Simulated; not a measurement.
**FH3MoO4: a spread of methods and bases**

Aim: run FH3MoO4 under a spread of inputs, and see what each costs and gives.

Program: an electronic-structure code, Gaussian basis. Level of theory: the settings change from run to run. These are calculated values, not measurements.

### 1 The relaxed structure

The structure was relaxed beforehand with PBE0-D4 in a triple-zeta def2 set. Mo takes a core potential in def2 sets; no spin-orbit term is included.

SMILES `[O]=[Mo]([OH])([OH])([OH])[F]`, 9 atoms, charge 0, spin multiplicity 1.

Atoms are counted from 1 here; the program's logs count them from 0.

Bond lengths: O1–Mo2 1.655 Å, Mo2–O3 1.881 Å, Mo2–O4 1.851 Å, Mo2–O5 1.881 Å, Mo2–F6 1.908 Å, O3–H7 0.962 Å, O4–H8 0.962 Å, O5–H9 0.962 Å. Angles: O1–Mo2–O3 109.7°, O1–Mo2–O4 102.7°, O1–Mo2–O5 109.7°, O1–Mo2–F6 101.5°, O3–Mo2–O4 91.3°, O3–Mo2–O5 138.9°, O3–Mo2–F6 80.6°, O4–Mo2–O5 91.3°, O4–Mo2–F6 155.8°, O5–Mo2–F6 80.6°, Mo2–O3–H7 117.2°, Mo2–O4–H8 127.4°, Mo2–O5–H9 117.2°.

### 2 BHLYP/def2-SVPD

Set apart from the defaults: charge +1, multiplicity 2, restricted open-shell orbitals, atoms shaken by 0.08 Å, relativity set to none.

in.yaml reads:

```yaml
crystal:
  periodic: [false, false, false]
  atoms:
    - {symbol: O, position_ang: [-1.164526, 0.205465, -1.682390]}
    - {symbol: Mo, position_ang: [-0.175036, -0.017397, -0.214416]}
    - {symbol: O, position_ang: [1.602421, -0.623881, -0.735129]}
    - {symbol: O, position_ang: [-0.686283, -1.664869, 0.262781]}
    - {symbol: O, position_ang: [-1.128640, 0.692214, 1.147330]}
    - {symbol: F, position_ang: [0.552735, 1.618429, -0.307725]}
    - {symbol: H, position_ang: [2.314668, 0.194546, -0.924629]}
    - {symbol: H, position_ang: [-0.334372, -2.149648, 0.902532]}
    - {symbol: H, position_ang: [-0.917765, 1.704077, 1.305083]}
basis:
  gaussian: {orbitals: def2-SVPD}
total_charge: 1
magnetization: {spin_polarized: false, initial_magnetization: 1}
hamiltonian: {xc: {name: BHLYP}, pseudopotentials: {relativity: none}}
```

Launch:

```sh
$ dft run in.yaml --threads 4 --pin off --events-out ev --progress --plain --max-ram 11315MiB
```

The program printed:

```text
Functional definition: BHLYP
  name "BHLYP"
  cite "Becke, J. Chem. Phys. 98, 1372 (1993) doi:10.1063/1.464304"
  cite "Becke, Phys. Rev. A 38, 3098 (1988) doi:10.1103/PhysRevA.38.3098"
  cite "Lee, Yang & Parr, Phys. Rev. B 37, 785 (1988) doi:10.1103/PhysRevB.37.785"
  parameter a = 0.5
  exchange = (1 - a)*b88_x + a*exact_x
  correlation = lyp_c
1574 factors; their error is unknown
mean field evaluation 1: about -12761.7255 eV, gradient 1.1e2 eV
mean field evaluation 2: about -12641.9986 eV, gradient 2.8e2 eV
mean field evaluation 4: about -12776.3788 eV, gradient 5.7e1 eV
mean field evaluation 8: about -12783.9331 eV, gradient 7.2e0 eV
mean field evaluation 16: about -12784.1985 eV, gradient 1.1e-1 eV
mean field evaluation 32: about -12784.3848 eV, gradient 2.0e-3 eV
mean field evaluation 64: about -12783.5465 eV, gradient 6.0e0 eV
mean field -12784.38484256 eV, -469.8174773968 hartree, gradient 8.6e-6 eV, S^2 0.750000; 5 other end points of the search recorded, 0 dependent functions left out
reference -12784.38505233 eV, -469.8174851058 hartree; 29, 28 occupied and 144, 145 virtual orbitals, 1574 factors
Total energy: -12784.38505233 eV, -469.8174851058 hartree
```

It took 17 s on 4 threads of Arm Neoverse V2, shared host; peak memory 0.91 GiB.

### 3 rPW86-PBE/cc-pVTZ-DK

Options: D3(BJ) with three-body dispersion, the search for lower states set to light.

in.yaml reads:

```yaml
crystal:
  periodic: [false, false, false]
  atoms:
    - {symbol: O, position_ang: [-1.151770, 0.156369, -1.667502]}
    - {symbol: Mo, position_ang: [-0.219404, -0.005260, -0.309582]}
    - {symbol: O, position_ang: [1.517883, -0.540073, -0.793601]}
    - {symbol: O, position_ang: [-0.630401, -1.716439, 0.262943]}
    - {symbol: O, position_ang: [-1.112093, 0.747566, 1.165150]}
    - {symbol: F, position_ang: [0.657007, 1.688694, -0.245778]}
    - {symbol: H, position_ang: [2.184668, 0.149138, -0.870874]}
    - {symbol: H, position_ang: [-0.280658, -2.174177, 1.032795]}
    - {symbol: H, position_ang: [-0.876734, 1.647882, 1.409349]}
basis:
  gaussian: {orbitals: cc-pVTZ-DK}
hamiltonian: {xc: {name: rPW86-PBE}, dispersion: d3bjatm}
scf: {lower_state_search: light}
```

Launched as before.

The program printed:

```text
Functional definition: rPW86-PBE
  name "rPW86-PBE"
  cite "Murray, Lee & Langreth, J. Chem. Theory Comput. 5, 2754 (2009) doi:10.1021/ct900365q"
  cite "Perdew, Burke & Ernzerhof, Phys. Rev. Lett. 77, 3865 (1996) doi:10.1103/PhysRevLett.77.3865"
  parent pbe
  exchange = rpw86_x
  correlation = pbe_c
1594 factors; their error is unknown
mean field evaluation 1: about -121157.1684 eV, gradient 1.4e2 eV
mean field evaluation 2: about -120795.6100 eV, gradient 4.5e2 eV
mean field evaluation 4: about -121154.5408 eV, gradient 1.4e2 eV
mean field evaluation 8: about -121187.9692 eV, gradient 4.9e0 eV
mean field evaluation 16: about -121187.9477 eV, gradient 5.3e-3 eV
mean field -121187.94773392 eV, -4453.5749350801 hartree, gradient 6.4e-5 eV, S^2 0.000000; 0 other end points of the search recorded, 0 dependent functions left out
reference -121187.94791388 eV, -4453.5749416938 hartree; 43, 43 occupied and 226, 226 virtual orbitals, 1594 factors
Total energy: -121188.14746033 eV, -4453.5822748904 hartree
Relativity: scalar
```

Wall time 7 s (4 threads of Arm Neoverse V2, shared host); peak memory 0.52 GiB.

### 4 wB97X/STO-3G

This run has charge -1, multiplicity 2, atoms shaken by 0.15 Å, a point charge of 0.50 e beside it, relativity set to scalar.

in.yaml reads:

```yaml
crystal:
  periodic: [false, false, false]
  atoms:
    - {symbol: O, position_ang: [-1.289864, 0.158427, -1.593501]}
    - {symbol: Mo, position_ang: [-0.546199, -0.104239, -0.268006]}
    - {symbol: O, position_ang: [1.359691, -0.819210, -0.591709]}
    - {symbol: O, position_ang: [-0.517264, -1.831435, 0.382432]}
    - {symbol: O, position_ang: [-1.279717, 0.613952, 1.174111]}
    - {symbol: F, position_ang: [0.553764, 1.924023, -0.154666]}
    - {symbol: H, position_ang: [2.316322, 0.343822, -0.701652]}
    - {symbol: H, position_ang: [-0.198384, -2.242595, 0.804805]}
    - {symbol: H, position_ang: [-0.794748, 1.602096, 1.527594]}
basis:
  gaussian: {orbitals: STO-3G, point_charges: [{charge: 0.50, position_ang: [5.035, -0.718, -0.852]}]}
total_charge: -1
magnetization: {spin_polarized: true, initial_magnetization: 1}
hamiltonian: {xc: {name: wB97X}, pseudopotentials: {relativity: scalar}}
output: {forces: true}
```

The command is unchanged.

The program printed:

```text
Functional definition: wB97X
  name "wB97X"
  cite "Chai & Head-Gordon, J. Chem. Phys. 128, 084106 (2008) doi:10.1063/1.2834918"
  cite "Becke, J. Chem. Phys. 107, 8554 (1997) doi:10.1063/1.475007"
  parameter omega = 0.3/bohr
  parameter cx = 0.157706
  parameter cx1 = 0.726479
  parameter cx2 = 1.04760
  parameter cx3 = -5.70635
  parameter cx4 = 13.2794
  parameter css1 = -4.33879
  parameter css2 = 18.2308
  parameter css3 = -31.7430
  parameter css4 = 17.2901
  parameter cos1 = 2.37031
  parameter cos2 = -11.3995
  parameter cos3 = 6.58405
  parameter cos4 = -3.78132
  # The coefficients of nought are those of the uniform gas.
  exchange = spin_sum(e_x_unif_sr(omega)*poly(b97_u_x, 1 - cx, cx1, cx2, cx3, cx4)) + cx*exact_x_sr(omega)
      + exact_x_lr(omega)
  correlation = spin_sum(e_c_pw_same_spin*poly(b97_u_same, 1, css1, css2, css3, css4))
      + integral(e_c_pw_opposite_spin*poly(b97_u_opposite, 1, cos1, cos2, cos3, cos4))
748 factors; integrals over basis functions are off by at most 3.0e-4 eV
176 factors; integrals over basis functions are off by at most 7.0e-7 eV
mean field evaluation 1: about -119338.9479 eV, gradient 5.0e1 eV
mean field evaluation 2: about -119158.8213 eV, gradient 1.6e2 eV
mean field evaluation 4: about -119356.4880 eV, gradient 1.9e1 eV
mean field evaluation 8: about -119359.5825 eV, gradient 4.7e0 eV
mean field evaluation 16: about -119359.8625 eV, gradient 8.0e-2 eV
mean field evaluation 32: about -119359.8639 eV, gradient 1.2e-4 eV
mean field -119359.86386490 eV, -4386.3940920135 hartree, gradient 3.6e-5 eV, S^2 0.755076; 2 other end points of the search recorded, 0 dependent functions left out
the calculation of the forces begins
reference -119359.86384580 eV, -4386.3940913118 hartree; 44, 43 occupied and 11, 12 virtual orbitals, 748 factors
Total energy: -119359.86384580 eV, -4386.3940913118 hartree
Relativity: scalar
Atom 0 at    -1.289864     0.158427    -1.593501 Å, force    -6.045134     0.981058    -8.652193 eV/Å
Atom 1 at    -0.546199    -0.104239    -0.268006 Å, force    14.228294     2.492130     5.731898 eV/Å
Atom 2 at     1.359691    -0.819210    -0.591709 Å, force     2.850567     5.152156    -0.186961 eV/Å
Atom 3 at    -0.517264    -1.831435     0.382432 Å, force   -28.686541    33.538689   -36.035709 eV/Å
Atom 4 at    -1.279717     0.613952     1.174111 Å, force    -0.910732     4.874414     5.119080 eV/Å
Atom 5 at     0.553764     1.924023    -0.154666 Å, force    -2.483993    -4.591880     0.030272 eV/Å
Atom 6 at     2.316322     0.343822    -0.701652 Å, force    -4.369440    -4.629401     0.370220 eV/Å
Atom 7 at    -0.198384    -2.242595     0.804805 Å, force    27.321015   -34.328495    35.676812 eV/Å
Atom 8 at    -0.794748     1.602096     1.527594 Å, force    -1.564666    -3.536430    -2.076977 eV/Å
Dipole moment:    -0.488538    -0.202776     0.273510 e Å
```

Wall time 6 s (4 threads of Arm Neoverse V2, shared host); peak memory 0.43 GiB.

Largest force 56.977 eV/Å, ⟨S²⟩ 0.755.

### 5 rPW86-PBE/def2-TZVPD

Set apart from the defaults: charge +1, multiplicity 2, restricted open-shell orbitals, atoms shaken by 0.15 Å, the search for lower states set to light.

in.yaml reads:

```yaml
crystal:
  periodic: [false, false, false]
  atoms:
    - {symbol: O, position_ang: [-1.357877, 0.298909, -2.053338]}
    - {symbol: Mo, position_ang: [-0.031142, 0.086726, -0.308622]}
    - {symbol: O, position_ang: [1.274982, -0.461246, -0.567303]}
    - {symbol: O, position_ang: [-0.609601, -1.807338, 0.229568]}
    - {symbol: O, position_ang: [-1.199654, 0.824822, 1.204315]}
    - {symbol: F, position_ang: [0.585827, 1.738376, -0.413402]}
    - {symbol: H, position_ang: [2.179517, 0.148821, -0.877058]}
    - {symbol: H, position_ang: [-0.389842, -2.261888, 1.133407]}
    - {symbol: H, position_ang: [-0.988983, 1.692753, 1.428646]}
basis:
  gaussian: {orbitals: def2-TZVPD}
total_charge: 1
magnetization: {spin_polarized: false, initial_magnetization: 1}
hamiltonian: {xc: {name: rPW86-PBE}}
scf: {lower_state_search: light}
```

The command is unchanged.

The program printed:

```text
Functional definition: rPW86-PBE
  name "rPW86-PBE"
  cite "Murray, Lee & Langreth, J. Chem. Theory Comput. 5, 2754 (2009) doi:10.1021/ct900365q"
  cite "Perdew, Burke & Ernzerhof, Phys. Rev. Lett. 77, 3865 (1996) doi:10.1103/PhysRevLett.77.3865"
  parent pbe
  exchange = rpw86_x
  correlation = pbe_c
1394 factors; their error is unknown
mean field evaluation 1: about -12782.5543 eV, gradient 1.6e2 eV
mean field evaluation 2: about -12258.1464 eV, gradient 4.4e2 eV
mean field evaluation 4: about -12741.5461 eV, gradient 2.0e2 eV
mean field evaluation 8: about -12806.8798 eV, gradient 8.3e1 eV
mean field evaluation 16: about -12825.0331 eV, gradient 3.5e-1 eV
mean field evaluation 32: about -12825.0344 eV, gradient 2.1e-6 eV
mean field evaluation 64: about -12824.4679 eV, gradient 3.0e0 eV
mean field evaluation 96: about -12778.8881 eV, gradient 8.2e1 eV
mean field -12825.03435501 eV, -471.3113194263 hartree, gradient 2.1e-6 eV, S^2 0.750000; 6 other end points of the search recorded, 0 dependent functions left out
reference -12825.03453155 eV, -471.3113259140 hartree; 29, 28 occupied and 238, 239 virtual orbitals, 1394 factors
Total energy: -12825.03453155 eV, -471.3113259140 hartree
```

Wall time 51 s (4 threads of Arm Neoverse V2, shared host); peak memory 1.2 GiB.

(Continued in part 2 of 2.)
